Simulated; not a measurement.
**Molecular dynamics of Mg7Si8O24**

The input (input.yaml):

```yaml
accuracy: low
crystal:
  lattice:
    - [0.0, 7.03698, 4.87356]
    - [5.028396, 0.0, 4.87356]
    - [5.028396, 7.03698, 0.0]
  atoms:
    - { symbol: Mg, position: [0.39605, 0.09017, 0.35395] }
    - { symbol: Mg, position: [0.90983, 0.10395, 0.84017] }
    - { symbol: Mg, position: [0.59017, 0.39605, 0.65983] }
    - { symbol: Si, position: [0.5, 0.0, 0.0] }
    - { symbol: Si, position: [0.25, 0.25, 0.75] }
    - { symbol: Si, position: [0.0, 0.0, 0.5] }
    - { symbol: Si, position: [0.75, 0.25, 0.25] }
    - { symbol: O, position: [0.94272, 0.15917, 0.30728] }
    - { symbol: O, position: [0.55728, 0.34083, 0.19272] }
    - { symbol: O, position: [0.65917, 0.94272, 0.09083] }
    - { symbol: O, position: [0.84083, 0.55728, 0.40917] }
    - { symbol: O, position: [0.273755, 0.922505, 0.278825] }
    - { symbol: O, position: [0.028825, 0.774915, 0.023755] }
    - { symbol: O, position: [0.422505, 0.273755, 0.024915] }
    - { symbol: O, position: [0.274915, 0.028825, 0.672505] }
    - { symbol: O, position: [0.226245, 0.577495, 0.221175] }
    - { symbol: O, position: [0.471175, 0.725085, 0.476245] }
    - { symbol: O, position: [0.077495, 0.226245, 0.475085] }
    - { symbol: O, position: [0.225085, 0.471175, 0.827495] }
    - { symbol: Mg, position: [0.60395, 0.90983, 0.64605] }
    - { symbol: Mg, position: [0.89605, 0.59017, 0.85395] }
    - { symbol: Mg, position: [0.40983, 0.60395, 0.34017] }
    - { symbol: Mg, position: [0.09017, 0.89605, 0.15983] }
    - { symbol: Si, position: [0.0, 0.5, 0.5] }
    - { symbol: Si, position: [0.75, 0.75, 0.25] }
    - { symbol: Si, position: [0.5, 0.5, 0.0] }
    - { symbol: Si, position: [0.25, 0.75, 0.75] }
    - { symbol: O, position: [0.44272, 0.65917, 0.80728] }
    - { symbol: O, position: [0.05728, 0.84083, 0.69272] }
    - { symbol: O, position: [0.15917, 0.44272, 0.59083] }
    - { symbol: O, position: [0.34083, 0.05728, 0.90917] }
    - { symbol: O, position: [0.773755, 0.422505, 0.778825] }
    - { symbol: O, position: [0.528825, 0.274915, 0.523755] }
    - { symbol: O, position: [0.922505, 0.773755, 0.524915] }
    - { symbol: O, position: [0.774915, 0.528825, 0.172505] }
    - { symbol: O, position: [0.726245, 0.077495, 0.721175] }
    - { symbol: O, position: [0.971175, 0.225085, 0.976245] }
    - { symbol: O, position: [0.577495, 0.726245, 0.975085] }
    - { symbol: O, position: [0.725085, 0.971175, 0.327495] }
basis:
  ecutwfc: 420.0
kpoints:
  mp_grid: { grid: [2, 2, 2] }
hamiltonian:
  xc: pbe
scf:
  occupations: { method: fermi_dirac, width: 0.05 }
  lower_state_search: "off"
md:
  timestep: 1
  n_steps: 130
  ensemble: nvt_nose_hoover
  temperature: 1500.0
  initial_velocities: maxwell_boltzmann
  seed: 6996
  nose_hoover: { tau: 100.0, chain_length: 3 }
```

Command:

```bash
$ dft run input.yaml --threads 2 --pin off --max-ram 5120MiB --backend cpu --events-out ev --progress --plain --runs-dir out
```

It starts from an unrelaxed structure (largest force component 1.46 eV/Å).

Output, in part (step lines):

```
md step     0: t =     0.00 fs  T =  1500.0 K  F+E_penalty+E_count = -32206.85212582 eV  E_kin = 7.367820 eV  conserved = -32199.48430588 eV  (13 SCF iters)
md step     1: t =     1.00 fs  T =  1492.0 K  F+E_penalty+E_count = -32206.81239694 eV  E_kin = 7.328331 eV  conserved = -32199.48406701 eV  (11 SCF iters)
md step     2: t =     2.00 fs  T =  1463.9 K  F+E_penalty+E_count = -32206.67402189 eV  E_kin = 7.190463 eV  conserved = -32199.48357053 eV  (12 SCF iters)
md step     3: t =     3.00 fs  T =  1417.4 K  F+E_penalty+E_count = -32206.44481973 eV  E_kin = 6.962042 eV  conserved = -32199.48283640 eV  (12 SCF iters)
md step     4: t =     4.00 fs  T =  1354.8 K  F+E_penalty+E_count = -32206.13649914 eV  E_kin = 6.654788 eV  conserved = -32199.48189200 eV  (12 SCF iters)
md step     5: t =     5.00 fs  T =  1279.3 K  F+E_penalty+E_count = -32205.76419354 eV  E_kin = 6.283842 eV  conserved = -32199.48077369 eV  (6 SCF iters)
md step     6: t =     6.00 fs  T =  1194.5 K  F+E_penalty+E_count = -32205.34583789 eV  E_kin = 5.867136 eV  conserved = -32199.47953060 eV  (5 SCF iters)
md step     7: t =     7.00 fs  T =  1104.4 K  F+E_penalty+E_count = -32204.90133242 eV  E_kin = 5.424539 eV  conserved = -32199.47822854 eV  (4 SCF iters)
[... lines left out ...]
```

The steps, from the saved trajectory:

```json
{"time (fs)": "0", "T (K)": "1500", "potential energy less start (eV)": "0.000", "conserved less start (meV/atom)": "0.00"}
{"time (fs)": "4", "T (K)": "1355", "potential energy less start (eV)": "0.716", "conserved less start (meV/atom)": "0.06"}
{"time (fs)": "8", "T (K)": "1013", "potential energy less start (eV)": "2.401", "conserved less start (meV/atom)": "0.19"}
{"time (fs)": "12", "T (K)": "713", "potential energy less start (eV)": "3.882", "conserved less start (meV/atom)": "0.27"}
{"time (fs)": "16", "T (K)": "607", "potential energy less start (eV)": "4.415", "conserved less start (meV/atom)": "0.23"}
{"time (fs)": "20", "T (K)": "634", "potential energy less start (eV)": "4.291", "conserved less start (meV/atom)": "0.15"}
{"time (fs)": "24", "T (K)": "651", "potential energy less start (eV)": "4.232", "conserved less start (meV/atom)": "0.12"}
{"time (fs)": "28", "T (K)": "592", "potential energy less start (eV)": "4.548", "conserved less start (meV/atom)": "0.17"}
{"time (fs)": "32", "T (K)": "551", "potential energy less start (eV)": "4.781", "conserved less start (meV/atom)": "0.24"}
{"time (fs)": "36", "T (K)": "641", "potential energy less start (eV)": "4.373", "conserved less start (meV/atom)": "0.20"}
{"time (fs)": "40", "T (K)": "813", "potential energy less start (eV)": "3.579", "conserved less start (meV/atom)": "0.14"}
{"time (fs)": "44", "T (K)": "946", "potential energy less start (eV)": "2.994", "conserved less start (meV/atom)": "0.12"}
{"time (fs)": "48", "T (K)": "988", "potential energy less start (eV)": "2.874", "conserved less start (meV/atom)": "0.12"}
{"time (fs)": "52", "T (K)": "942", "potential energy less start (eV)": "3.187", "conserved less start (meV/atom)": "0.15"}
{"time (fs)": "56", "T (K)": "854", "potential energy less start (eV)": "3.702", "conserved less start (meV/atom)": "0.19"}
{"time (fs)": "60", "T (K)": "798", "potential energy less start (eV)": "4.058", "conserved less start (meV/atom)": "0.22"}
{"time (fs)": "64", "T (K)": "822", "potential energy less start (eV)": "4.017", "conserved less start (meV/atom)": "0.20"}
{"time (fs)": "68", "T (K)": "895", "potential energy less start (eV)": "3.742", "conserved less start (meV/atom)": "0.16"}
{"time (fs)": "72", "T (K)": "943", "potential energy less start (eV)": "3.598", "conserved less start (meV/atom)": "0.16"}
{"time (fs)": "76", "T (K)": "950", "potential energy less start (eV)": "3.660", "conserved less start (meV/atom)": "0.18"}
{"time (fs)": "80", "T (K)": "942", "potential energy less start (eV)": "3.793", "conserved less start (meV/atom)": "0.19"}
{"time (fs)": "84", "T (K)": "938", "potential energy less start (eV)": "3.898", "conserved less start (meV/atom)": "0.19"}
{"time (fs)": "88", "T (K)": "934", "potential energy less start (eV)": "4.000", "conserved less start (meV/atom)": "0.19"}
{"time (fs)": "92", "T (K)": "948", "potential energy less start (eV)": "4.013", "conserved less start (meV/atom)": "0.23"}
{"time (fs)": "96", "T (K)": "1042", "potential energy less start (eV)": "3.633", "conserved less start (meV/atom)": "0.22"}
{"time (fs)": "100", "T (K)": "1168", "potential energy less start (eV)": "3.092", "conserved less start (meV/atom)": "0.12"}
{"time (fs)": "104", "T (K)": "1153", "potential energy less start (eV)": "3.249", "conserved less start (meV/atom)": "0.12"}
{"time (fs)": "108", "T (K)": "979", "potential energy less start (eV)": "4.184", "conserved less start (meV/atom)": "0.21"}
{"time (fs)": "112", "T (K)": "818", "potential energy less start (eV)": "5.036", "conserved less start (meV/atom)": "0.31"}
{"time (fs)": "116", "T (K)": "842", "potential energy less start (eV)": "4.969", "conserved less start (meV/atom)": "0.25"}
{"time (fs)": "120", "T (K)": "952", "potential energy less start (eV)": "4.481", "conserved less start (meV/atom)": "0.16"}
{"time (fs)": "124", "T (K)": "984", "potential energy less start (eV)": "4.391", "conserved less start (meV/atom)": "0.18"}
{"time (fs)": "128", "T (K)": "935", "potential energy less start (eV)": "4.694", "conserved less start (meV/atom)": "0.23"}
```

All steps were run. The conserved energy stayed within 0.32 meV per atom of its start (net change 0.26 meV per atom), so the integration is sound. The mean temperature of the second half is 36 % below the set value. A run of 0.13 ps of so small a system gives no equilibrium averages. Limits of this set-up: coarse k mesh, no spin, though dangling bonds at a vacancy may carry it, a small cell, in which the defect meets its images, a typed lattice constant that wasn't relaxed here, low accuracy level.

Mean squared displacements from the first frame to the last, about the centre of mass: Mg 0.08 Å², Si 0.03 Å², O 0.03 Å².

Last frame:

```xyz
39
Lattice="0.0000 7.0370 4.8736 5.0284 0.0000 4.8736 5.0284 7.0370 0.0000" Properties=species:S:1:pos:R:3
Mg 2.116 5.500 2.173
Mg 4.611 12.098 5.031
Mg 5.452 8.654 4.725
Si 0.042 3.601 2.432
Si 5.133 7.039 2.271
Si 2.425 3.404 0.132
Si 2.621 7.056 4.984
O 2.488 8.791 5.194
O 2.518 5.233 4.538
O 5.105 5.367 7.717
O 4.766 8.764 6.744
O 5.978 3.909 5.787
O 4.000 0.328 4.062
O 1.427 3.179 3.434
O 3.394 6.708 1.358
O 4.046 3.378 3.842
O 6.147 6.701 5.902
O 3.461 3.869 1.540
O 6.716 7.524 3.385
Mg 7.828 8.903 7.647
Mg 7.235 12.152 7.178
Mg 4.535 5.290 4.679
Mg 5.115 1.916 4.941
Si 4.945 3.305 2.404
Si 5.092 7.104 7.129
Si 2.459 3.519 4.828
Si 7.591 7.072 4.845
O 7.556 8.832 5.558
O 7.615 5.219 4.449
O 5.145 5.319 2.821
O 4.837 8.734 2.084
O 6.072 10.995 5.928
O 4.110 7.248 3.971
O 6.485 10.253 8.218
O 3.714 6.657 6.305
O 4.235 10.217 4.043
O 6.197 13.637 5.952
O 8.704 10.942 6.368
O 6.544 7.329 8.316
```

Run time: 14 min on 2 threads of Intel(R) Xeon(R) Platinum 8375C CPU @ 2.90GHz (Ice Lake), with other jobs on the host, peak memory 1.4 GiB.
